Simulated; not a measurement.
# BHBr (quartet): from Hartree-Fock to the top rungs at a displaced geometry (v2), cc-pVDZ

Aim: climb from Hartree-Fock through coupled cluster and multireference methods for BHBr (quartet) at one geometry and basis, and see what each rung misses.

Computed with an electronic-structure code, Gaussian basis. Level: cc-pVDZ, core rule «outside noble gas», up to 15 orbitals frozen.

Plan: UHF; CCSD(T) on ROHF; CCSD(T) on UHF; BCCD(T) on ROHF; CISD as a restricted active space (open shells left free, so some higher excitations enter); CCSDT(Q) on ROHF; CCSDT(Q) on UHF; CASSCF and MRCISD+Q, 11 electrons in 9 orbitals; CASSCF and NEVPT2, 11 electrons in 9 orbitals.

35 further runs of the same task are left out: 6 for a known fault of the program, 12 that didn't finish, 17 set aside as unsound or not needed. Runs told in other sessions of the task aren't counted.

**1. The system**

The geometry is a PBE0/def2-TZVP stationary point (not a proven minimum) with its atoms shifted at random (size 0.100 Å). No spin-orbit coupling is included. The filled d shell of Br may be among the frozen orbitals whatever the setting's name suggests.

3 atoms, charge 0, spin multiplicity 4.

Atoms are counted from 1 here; the program's logs count them from 0.

Bond lengths: B1–Br2 1.974 Å, B1–H3 1.258 Å. Angles: Br2–B1–H3 78.5°.

Coordinates:

```xyz
3

B     0.14460   -0.19515    1.70498
Br   -0.02028    0.01310   -0.25076
H     0.05634    1.05456    1.59174
```

In the tables R marks a restricted open-shell determinant and U an unrestricted one; 'valence' is the active space of 11 electrons in 9 orbitals; energies count from the table's Hartree-Fock row.

**2. UHF**

in.yaml reads:

```yaml
crystal:
  periodic: [false, false, false]
  atoms:
    - {symbol: B, position_ang: [0.144599, -0.195155, 1.704977]}
    - {symbol: Br, position_ang: [-0.020275, 0.013102, -0.250762]}
    - {symbol: H, position_ang: [0.056345, 1.054556, 1.591741]}
basis:
  gaussian: {orbitals: cc-pVDZ}
magnetization: {spin_polarized: true, initial_magnetization: 3}
hamiltonian: {xc: hf}
output: {orbitals: {seedname: orbitals}}
```

Command:

```console
> dft run in.yaml --threads 1 --pin off --events-out ev --progress --plain --max-ram 2393MiB
```

The log of the run:

```text
Functional definition: HF
  name "HF"
  cite "Fock, Z. Phys. 61, 126 (1930) doi:10.1007/BF01340294"
  parent pbe
  exchange = exact_x
  correlation = 0
492 factors; integrals over basis functions are off by at most 9.4e-4 eV
mean field evaluation 1: about -70678.7905 eV, gradient 9.9e0 eV
mean field evaluation 2: about -70678.8206 eV, gradient 9.9e0 eV
mean field evaluation 4: about -70680.4124 eV, gradient 2.4e0 eV
mean field evaluation 8: about -70680.5491 eV, gradient 1.9e-1 eV
mean field evaluation 16: about -70680.5511 eV, gradient 2.0e-5 eV
mean field -70680.55113429 eV, -2597.4623451871 hartree, gradient 2.0e-5 eV, S^2 3.767487; 0 other end points of the search recorded, 0 dependent functions left out
reference -70680.55113429 eV, -2597.4623451871 hartree; 22, 19 occupied and 24, 27 virtual orbitals, 492 factors
Total energy: -70680.55113429 eV, -2597.4623451871 hartree
```

Run time: 6.1 s. Hardware: 1 thread of INTEL XEON PLATINUM 8581C at 2.10GHz, shared host.

From the report: ⟨S²⟩ of the determinant 3.767 (pure quartet: 3.75).

**3. CCSD(T) on ROHF**

in.yaml, as its differences from that of step 2:

```diff
@@ -8,4 +8,3 @@
   gaussian: {orbitals: cc-pVDZ}
-magnetization: {spin_polarized: true, initial_magnetization: 3}
-hamiltonian: {xc: hf}
-output: {orbitals: {seedname: orbitals}}
+magnetization: {spin_polarized: false, initial_magnetization: 3}
+correlation: {method: ccsd_t, electrons: outside_noble_gas}
```

Launched as before.

The log of the run:

```text
Functional definition: HF
  name "HF"
  cite "Fock, Z. Phys. 61, 126 (1930) doi:10.1007/BF01340294"
  parent pbe
  exchange = exact_x
  correlation = 0
492 factors; integrals over basis functions are off by at most 9.4e-4 eV
mean field evaluation 1: about -70678.9742 eV, gradient 9.9e0 eV
mean field evaluation 2: about -70678.9998 eV, gradient 9.9e0 eV
mean field evaluation 4: about -70680.3216 eV, gradient 1.8e0 eV
mean field evaluation 8: about -70680.3733 eV, gradient 4.0e-1 eV
mean field evaluation 16: about -70680.3775 eV, gradient 2.5e-6 eV
mean field evaluation 32: about -70679.0756 eV, gradient 2.2e-4 eV
mean field evaluation 64: about -70679.3341 eV, gradient 1.6e0 eV
mean field evaluation 96: about -70678.1750 eV, gradient 1.2e-1 eV
mean field evaluation 128: about -70679.0756 eV, gradient 2.2e-3 eV
mean field evaluation 160: about -70680.3775 eV, gradient 7.1e-4 eV
mean field evaluation 192: about -70674.0375 eV, gradient 1.6e0 eV
mean field -70680.37748554 eV, -2597.4559637132 hartree, gradient 2.4e-6 eV, S^2 3.750000; 8 other end points of the search recorded, 0 dependent functions left out
determinant -70680.37748554 eV, -2597.4559637132 hartree, with singles and doubles -70685.65065219 eV, -2597.6497490130 hartree
determinant -70679.07560666 eV, -2597.4081205465 hartree, with singles and doubles -70684.15931748 eV, -2597.5949434733 hartree
determinant -70678.17497518 eV, -2597.3750229501 hartree, with singles and doubles -70683.38910802 eV, -2597.5666387976 hartree
15 core orbitals not correlated: weight in the atoms' cores, before any rotation towards them, 1.000 or more for the frozen orbitals, at most 0.000 for the correlated occupied ones
reference -70680.37748554 eV, -2597.4559637132 hartree; 7, 4 occupied and 24, 27 virtual orbitals, 492 factors
second order -4.55051985 eV of doubles, -0.10867714 eV of singles
cycle   1  -5.27309941 eV  change    6.7e-5 eV  update   4.9e-4
cycle   2  -5.27310352 eV  change   -4.1e-6 eV  update   3.2e-4
cycle   3  -5.27306998 eV  change    3.4e-5 eV  update   1.3e-4
cycle   4  -5.27309212 eV  change   -2.2e-5 eV  update   6.7e-5
cycle   5  -5.27314265 eV  change   -5.1e-5 eV  update   3.4e-5
cycle   6  -5.27314675 eV  change   -4.1e-6 eV  update   2.1e-5
cycle   7  -5.27312403 eV  change    2.3e-5 eV  update   8.6e-6
cycle   8  -5.27312489 eV  change   -8.6e-7 eV  update   1.7e-6
perturbative correction -0.13942225 eV, -0.0051236730 hartree
Total energy: -70685.79003268 eV, -2597.6548711518 hartree
```

Wall time 2.5 s (1 thread of INTEL XEON PLATINUM 8581C at 2.10GHz, shared host).

From the report: correlation -5.4125 eV; T1 0.020; largest double amplitude 0.03.

**4. CCSD(T) on UHF**

in.yaml, as its differences from that of step 3:

```diff
@@ -8,3 +8,3 @@
   gaussian: {orbitals: cc-pVDZ}
-magnetization: {spin_polarized: false, initial_magnetization: 3}
+magnetization: {spin_polarized: true, initial_magnetization: 3}
 correlation: {method: ccsd_t, electrons: outside_noble_gas}
```

Same command.

The log of the run:

```text
Functional definition: HF
  name "HF"
  cite "Fock, Z. Phys. 61, 126 (1930) doi:10.1007/BF01340294"
  parent pbe
  exchange = exact_x
  correlation = 0
492 factors; integrals over basis functions are off by at most 9.4e-4 eV
mean field evaluation 1: about -70678.7905 eV, gradient 9.9e0 eV
mean field evaluation 2: about -70678.8206 eV, gradient 9.9e0 eV
mean field evaluation 4: about -70680.4124 eV, gradient 2.4e0 eV
mean field evaluation 8: about -70680.5491 eV, gradient 1.9e-1 eV
mean field evaluation 16: about -70678.7912 eV, gradient 9.9e0 eV
mean field evaluation 32: about -70679.2204 eV, gradient 3.4e-1 eV
mean field evaluation 64: about -70675.5172 eV, gradient 8.9e0 eV
mean field evaluation 96: about -70674.4770 eV, gradient 2.6e0 eV
mean field evaluation 128: about -70676.9848 eV, gradient 1.6e-2 eV
mean field -70680.55113429 eV, -2597.4623451871 hartree, gradient 3.4e-6 eV, S^2 3.767487; 2 other end points of the search recorded, 0 dependent functions left out
determinant -70680.55113429 eV, -2597.4623451871 hartree, with singles and doubles -70685.65645309 eV, -2597.6499621922 hartree
determinant -70679.22286832 eV, -2597.4135323127 hartree, with singles and doubles -70684.16403163 eV, -2597.5951167154 hartree
determinant -70678.33214909 eV, -2597.3807989850 hartree, with singles and doubles -70683.39299915 eV, -2597.5667817941 hartree
15 core orbitals not correlated: weight in the atoms' cores, before any rotation towards them, 1.000 or more for the frozen orbitals, at most 0.000 for the correlated occupied ones
reference -70680.55113429 eV, -2597.4623451871 hartree; 7, 4 occupied and 24, 27 virtual orbitals, 492 factors
second order -4.44316296 eV of doubles, -0.00000000 eV of singles
cycle   1  -5.10532408 eV  change   -5.3e-6 eV  update   4.6e-4
cycle   2  -5.10538169 eV  change   -5.8e-5 eV  update   3.1e-4
cycle   3  -5.10535587 eV  change    2.6e-5 eV  update   1.2e-4
cycle   4  -5.10536164 eV  change   -5.8e-6 eV  update   7.0e-5
cycle   5  -5.10541381 eV  change   -5.2e-5 eV  update   3.6e-5
cycle   6  -5.10541790 eV  change   -4.1e-6 eV  update   2.2e-5
cycle   7  -5.10539356 eV  change    2.4e-5 eV  update   8.9e-6
cycle   8  -5.10539411 eV  change   -5.5e-7 eV  update   1.8e-6
perturbative correction -0.13463787 eV, -0.0049478504 hartree
Total energy: -70685.79116627 eV, -2597.6549128104 hartree
```

Run time: 2.1 s. Hardware: 1 thread of INTEL XEON PLATINUM 8581C at 2.10GHz, shared host.

From the report: ⟨S²⟩ of the determinant 3.767 (pure quartet: 3.75); correlation -5.2400 eV; T1 0.016; largest double amplitude 0.03.

**5. BCCD(T) on ROHF**

in.yaml, as its differences from that of step 4:

```diff
@@ -8,3 +8,3 @@
   gaussian: {orbitals: cc-pVDZ}
-magnetization: {spin_polarized: true, initial_magnetization: 3}
-correlation: {method: ccsd_t, electrons: outside_noble_gas}
+magnetization: {spin_polarized: false, initial_magnetization: 3}
+correlation: {method: bccd_t, electrons: outside_noble_gas}
```

The command is unchanged.

The log of the run:

```text
Functional definition: HF
  name "HF"
  cite "Fock, Z. Phys. 61, 126 (1930) doi:10.1007/BF01340294"
  parent pbe
  exchange = exact_x
  correlation = 0
492 factors; integrals over basis functions are off by at most 9.4e-4 eV
mean field evaluation 1: about -70678.9742 eV, gradient 9.9e0 eV
mean field evaluation 2: about -70678.9998 eV, gradient 9.9e0 eV
mean field evaluation 4: about -70680.3216 eV, gradient 1.8e0 eV
mean field evaluation 8: about -70680.3733 eV, gradient 4.0e-1 eV
mean field evaluation 16: about -70680.3775 eV, gradient 2.5e-6 eV
mean field evaluation 32: about -70679.0756 eV, gradient 2.2e-4 eV
mean field evaluation 64: about -70679.3341 eV, gradient 1.6e0 eV
mean field evaluation 96: about -70678.1750 eV, gradient 1.2e-1 eV
mean field evaluation 128: about -70679.0756 eV, gradient 2.2e-3 eV
mean field evaluation 160: about -70680.3775 eV, gradient 7.1e-4 eV
mean field evaluation 192: about -70674.0375 eV, gradient 1.6e0 eV
mean field -70680.37748554 eV, -2597.4559637132 hartree, gradient 2.4e-6 eV, S^2 3.750000; 8 other end points of the search recorded, 0 dependent functions left out
determinant -70680.37748554 eV, -2597.4559637132 hartree, with singles and doubles -70685.65065219 eV, -2597.6497490130 hartree
determinant -70679.07560666 eV, -2597.4081205465 hartree, with singles and doubles -70684.15931748 eV, -2597.5949434733 hartree
determinant -70678.17497518 eV, -2597.3750229501 hartree, with singles and doubles -70683.38910802 eV, -2597.5666387976 hartree
15 core orbitals not correlated: weight in the atoms' cores, before any rotation towards them, 1.000 or more for the frozen orbitals, at most 0.000 for the correlated occupied ones
reference -70680.37748554 eV, -2597.4559637132 hartree; 7, 4 occupied and 24, 27 virtual orbitals, 492 factors
second order -4.55051985 eV of doubles, -0.10867714 eV of singles
cycle   1  -5.27074054 eV  change    2.4e-3 eV  update   5.6e-3
cycle   2  -5.26936966 eV  change    1.4e-3 eV  update   1.6e-3
cycle   3  -5.26884652 eV  change    5.2e-4 eV  update   1.1e-3
cycle   4  -5.26848320 eV  change    3.6e-4 eV  update   6.0e-4
cycle   5  -5.26868699 eV  change   -2.0e-4 eV  update   2.8e-4
cycle   6  -5.26868439 eV  change    2.6e-6 eV  update   1.4e-4
cycle   7  -5.26870035 eV  change   -1.6e-5 eV  update   8.1e-5
cycle   8  -5.26869779 eV  change    2.6e-6 eV  update   3.9e-5
cycle   9  -5.26869386 eV  change    3.9e-6 eV  update   1.1e-5
perturbative correction -0.14362223 eV, -0.0052780198 hartree
Total energy: -70685.78980164 eV, -2597.6548626611 hartree
```

Run time: 2.8 s. Hardware: 1 thread of INTEL XEON PLATINUM 8581C at 2.10GHz, shared host.

From the report: correlation -5.4123 eV; largest double amplitude 0.03.

**6. CISD as a restricted active space (open shells left free, so some higher excitations enter)**

in.yaml, as its differences from that of step 5:

```diff
@@ -9,2 +9,2 @@
 magnetization: {spin_polarized: false, initial_magnetization: 3}
-correlation: {method: bccd_t, electrons: outside_noble_gas}
+correlation: {active_space: {ras: {orbitals: [4, 3, 24], electrons: 11, max_holes: 2, max_particles: 2}, fixed_orbitals: true}}
```

The command is unchanged.

The log of the run:

```text
Functional definition: HF
  name "HF"
  cite "Fock, Z. Phys. 61, 126 (1930) doi:10.1007/BF01340294"
  parent pbe
  exchange = exact_x
  correlation = 0
492 factors; integrals over basis functions are off by at most 9.4e-4 eV
mean field evaluation 1: about -70678.9742 eV, gradient 9.9e0 eV
mean field evaluation 2: about -70678.9998 eV, gradient 9.9e0 eV
mean field evaluation 4: about -70680.3216 eV, gradient 1.8e0 eV
mean field evaluation 8: about -70680.3733 eV, gradient 4.0e-1 eV
mean field evaluation 16: about -70680.3775 eV, gradient 2.5e-6 eV
mean field evaluation 32: about -70680.2019 eV, gradient 4.0e0 eV
mean field -70680.37748554 eV, -2597.4559637132 hartree, gradient 2.4e-6 eV, S^2 3.750000; 7 other end points of the search recorded, 0 dependent functions left out
reference -70680.37748554 eV, -2597.4559637132 hartree; 22, 19 occupied and 24, 27 virtual orbitals, 492 factors
state -70685.35603472 eV, -2597.6389220209 hartree
Total energy: -70685.35603472 eV, -2597.6389220209 hartree
```

Wall time 3.5 s (1 thread of INTEL XEON PLATINUM 8581C at 2.10GHz, shared host).

From the report: 62,067 determinants.

**7. CCSDT(Q) on ROHF**

in.yaml, as its differences from that of step 6:

```diff
@@ -9,2 +9,2 @@
 magnetization: {spin_polarized: false, initial_magnetization: 3}
-correlation: {active_space: {ras: {orbitals: [4, 3, 24], electrons: 11, max_holes: 2, max_particles: 2}, fixed_orbitals: true}}
+correlation: {method: ccsdt_q, electrons: outside_noble_gas}
```

The command is unchanged.

The log of the run:

```text
Functional definition: HF
  name "HF"
  cite "Fock, Z. Phys. 61, 126 (1930) doi:10.1007/BF01340294"
  parent pbe
  exchange = exact_x
  correlation = 0
879 factors; integrals over basis functions are off by at most 2.1e-7 eV
mean field evaluation 1: about -70678.9656 eV, gradient 9.9e0 eV
mean field evaluation 2: about -70678.9999 eV, gradient 9.9e0 eV
mean field evaluation 4: about -70680.3213 eV, gradient 1.8e0 eV
mean field evaluation 8: about -70680.3734 eV, gradient 4.0e-1 eV
mean field evaluation 16: about -70680.3776 eV, gradient 2.6e-6 eV
mean field evaluation 32: about -70679.0757 eV, gradient 2.3e-4 eV
mean field evaluation 64: about -70679.3358 eV, gradient 1.5e0 eV
mean field evaluation 96: about -70678.1751 eV, gradient 1.2e-1 eV
mean field evaluation 128: about -70678.5124 eV, gradient 6.1e0 eV
mean field evaluation 160: about -70678.0875 eV, gradient 1.1e1 eV
mean field evaluation 192: about -70674.0637 eV, gradient 1.1e0 eV
mean field -70680.37756123 eV, -2597.4559664946 hartree, gradient 2.6e-6 eV, S^2 3.750000; 8 other end points of the search recorded, 0 dependent functions left out
determinant -70680.37756123 eV, -2597.4559664946 hartree, with singles and doubles -70685.65072004 eV, -2597.6497515065 hartree
determinant -70679.07568358 eV, -2597.4081233733 hartree, with singles and doubles -70684.15938744 eV, -2597.5949460442 hartree
determinant -70678.17505511 eV, -2597.3750258876 hartree, with singles and doubles -70683.38918365 eV, -2597.5666415770 hartree
15 core orbitals not correlated: weight in the atoms' cores, before any rotation towards them, 1.000 or more for the frozen orbitals, at most 0.000 for the correlated occupied ones
reference -70680.37756123 eV, -2597.4559664946 hartree; 7, 4 occupied and 24, 27 virtual orbitals, 879 factors
second order -4.55051529 eV of doubles, -0.10867727 eV of singles
cycle   1  -5.09136292 eV  change   -4.3e-1 eV  update   6.5e-2
cycle   2  -5.34770632 eV  change   -2.6e-1 eV  update   2.8e-2
cycle   3  -5.43816650 eV  change   -9.0e-2 eV  update   1.6e-2
cycle   4  -5.43109814 eV  change    7.1e-3 eV  update   6.0e-3
cycle   5  -5.43320671 eV  change   -2.1e-3 eV  update   2.9e-3
cycle   6  -5.43395880 eV  change   -7.5e-4 eV  update   1.2e-3
cycle   7  -5.43360500 eV  change    3.5e-4 eV  update   4.7e-4
cycle   8  -5.43364266 eV  change   -3.8e-5 eV  update   2.3e-4
cycle   9  -5.43371537 eV  change   -7.3e-5 eV  update   1.1e-4
cycle  10  -5.43361399 eV  change    1.0e-4 eV  update   5.5e-5
cycle  11  -5.43364371 eV  change   -3.0e-5 eV  update   3.3e-5
cycle  12  -5.43364140 eV  change    2.3e-6 eV  update   1.9e-5
cycle  13  -5.43365175 eV  change   -1.0e-5 eV  update   1.0e-5
cycle  14  -5.43365237 eV  change   -6.2e-7 eV  update   5.1e-6
cycle  15  -5.43365173 eV  change    6.3e-7 eV  update   2.5e-6
cycle  16  -5.43365038 eV  change    1.4e-6 eV  update   1.3e-6
perturbative correction -0.01029877 eV, -0.0003784728 hartree
Total energy: -70685.82151038 eV, -2597.6560279357 hartree
```

Wall time 15 s (1 thread of INTEL XEON PLATINUM 8581C at 2.10GHz, shared host); peak memory 0.35 GiB.

From the report: correlation -5.4439 eV; T1 0.021; largest double amplitude 0.04.

**8. CCSDT(Q) on UHF**

in.yaml, as its differences from that of step 7:

```diff
@@ -8,3 +8,3 @@
   gaussian: {orbitals: cc-pVDZ}
-magnetization: {spin_polarized: false, initial_magnetization: 3}
+magnetization: {spin_polarized: true, initial_magnetization: 3}
 correlation: {method: ccsdt_q, electrons: outside_noble_gas}
```

Launched as before.

The log of the run:

```text
Functional definition: HF
  name "HF"
  cite "Fock, Z. Phys. 61, 126 (1930) doi:10.1007/BF01340294"
  parent pbe
  exchange = exact_x
  correlation = 0
879 factors; integrals over basis functions are off by at most 2.1e-7 eV
mean field evaluation 1: about -70678.7820 eV, gradient 9.9e0 eV
mean field evaluation 2: about -70678.8210 eV, gradient 9.9e0 eV
mean field evaluation 4: about -70680.4123 eV, gradient 2.4e0 eV
mean field evaluation 8: about -70680.5491 eV, gradient 1.9e-1 eV
mean field evaluation 16: about -70678.7827 eV, gradient 9.9e0 eV
mean field evaluation 32: about -70679.2191 eV, gradient 3.3e-1 eV
mean field evaluation 64: about -70671.9434 eV, gradient 1.7e1 eV
mean field evaluation 96: about -70674.4996 eV, gradient 2.6e0 eV
mean field -70680.55121037 eV, -2597.4623479829 hartree, gradient 4.3e-6 eV, S^2 3.767487; 2 other end points of the search recorded, 0 dependent functions left out
determinant -70680.55121037 eV, -2597.4623479829 hartree, with singles and doubles -70685.65652049 eV, -2597.6499646693 hartree
determinant -70679.22294477 eV, -2597.4135351223 hartree, with singles and doubles -70684.16410143 eV, -2597.5951192802 hartree
determinant -70678.33222952 eV, -2597.3808019408 hartree, with singles and doubles -70683.39307077 eV, -2597.5667844261 hartree
15 core orbitals not correlated: weight in the atoms' cores, before any rotation towards them, 1.000 or more for the frozen orbitals, at most 0.000 for the correlated occupied ones
reference -70680.55121037 eV, -2597.4623479829 hartree; 7, 4 occupied and 24, 27 virtual orbitals, 879 factors
second order -4.44315842 eV of doubles, -0.00000000 eV of singles
cycle   1  -4.90897429 eV  change   -4.7e-1 eV  update   6.6e-2
cycle   2  -5.17928998 eV  change   -2.7e-1 eV  update   2.9e-2
cycle   3  -5.26335768 eV  change   -8.4e-2 eV  update   1.6e-2
cycle   4  -5.25916486 eV  change    4.2e-3 eV  update   6.1e-3
cycle   5  -5.26135118 eV  change   -2.2e-3 eV  update   2.8e-3
cycle   6  -5.26210813 eV  change   -7.6e-4 eV  update   1.2e-3
cycle   7  -5.26182899 eV  change    2.8e-4 eV  update   4.7e-4
cycle   8  -5.26188791 eV  change   -5.9e-5 eV  update   2.3e-4
cycle   9  -5.26195794 eV  change   -7.0e-5 eV  update   9.8e-5
cycle  10  -5.26187734 eV  change    8.1e-5 eV  update   4.4e-5
cycle  11  -5.26189895 eV  change   -2.2e-5 eV  update   2.4e-5
cycle  12  -5.26189892 eV  change    2.2e-8 eV  update   1.4e-5
cycle  13  -5.26190665 eV  change   -7.7e-6 eV  update   7.5e-6
cycle  14  -5.26190719 eV  change   -5.4e-7 eV  update   4.2e-6
cycle  15  -5.26190669 eV  change    5.0e-7 eV  update   2.2e-6
cycle  16  -5.26190559 eV  change    1.1e-6 eV  update   1.2e-6
perturbative correction -0.01031903 eV, -0.0003792173 hartree
Total energy: -70685.82343499 eV, -2597.6560986640 hartree
```

Wall time 12 s (1 thread of INTEL XEON PLATINUM 8581C at 2.10GHz, shared host); peak memory 0.29 GiB.

From the report: ⟨S²⟩ of the determinant 3.767 (pure quartet: 3.75); correlation -5.2722 eV; T1 0.017; largest double amplitude 0.04.

[end of part 1 of 2]

Hardware used for the timed runs behind this: one thread of Intel Xeon Platinum 8581C. The machines were shared, and the program was a development build.
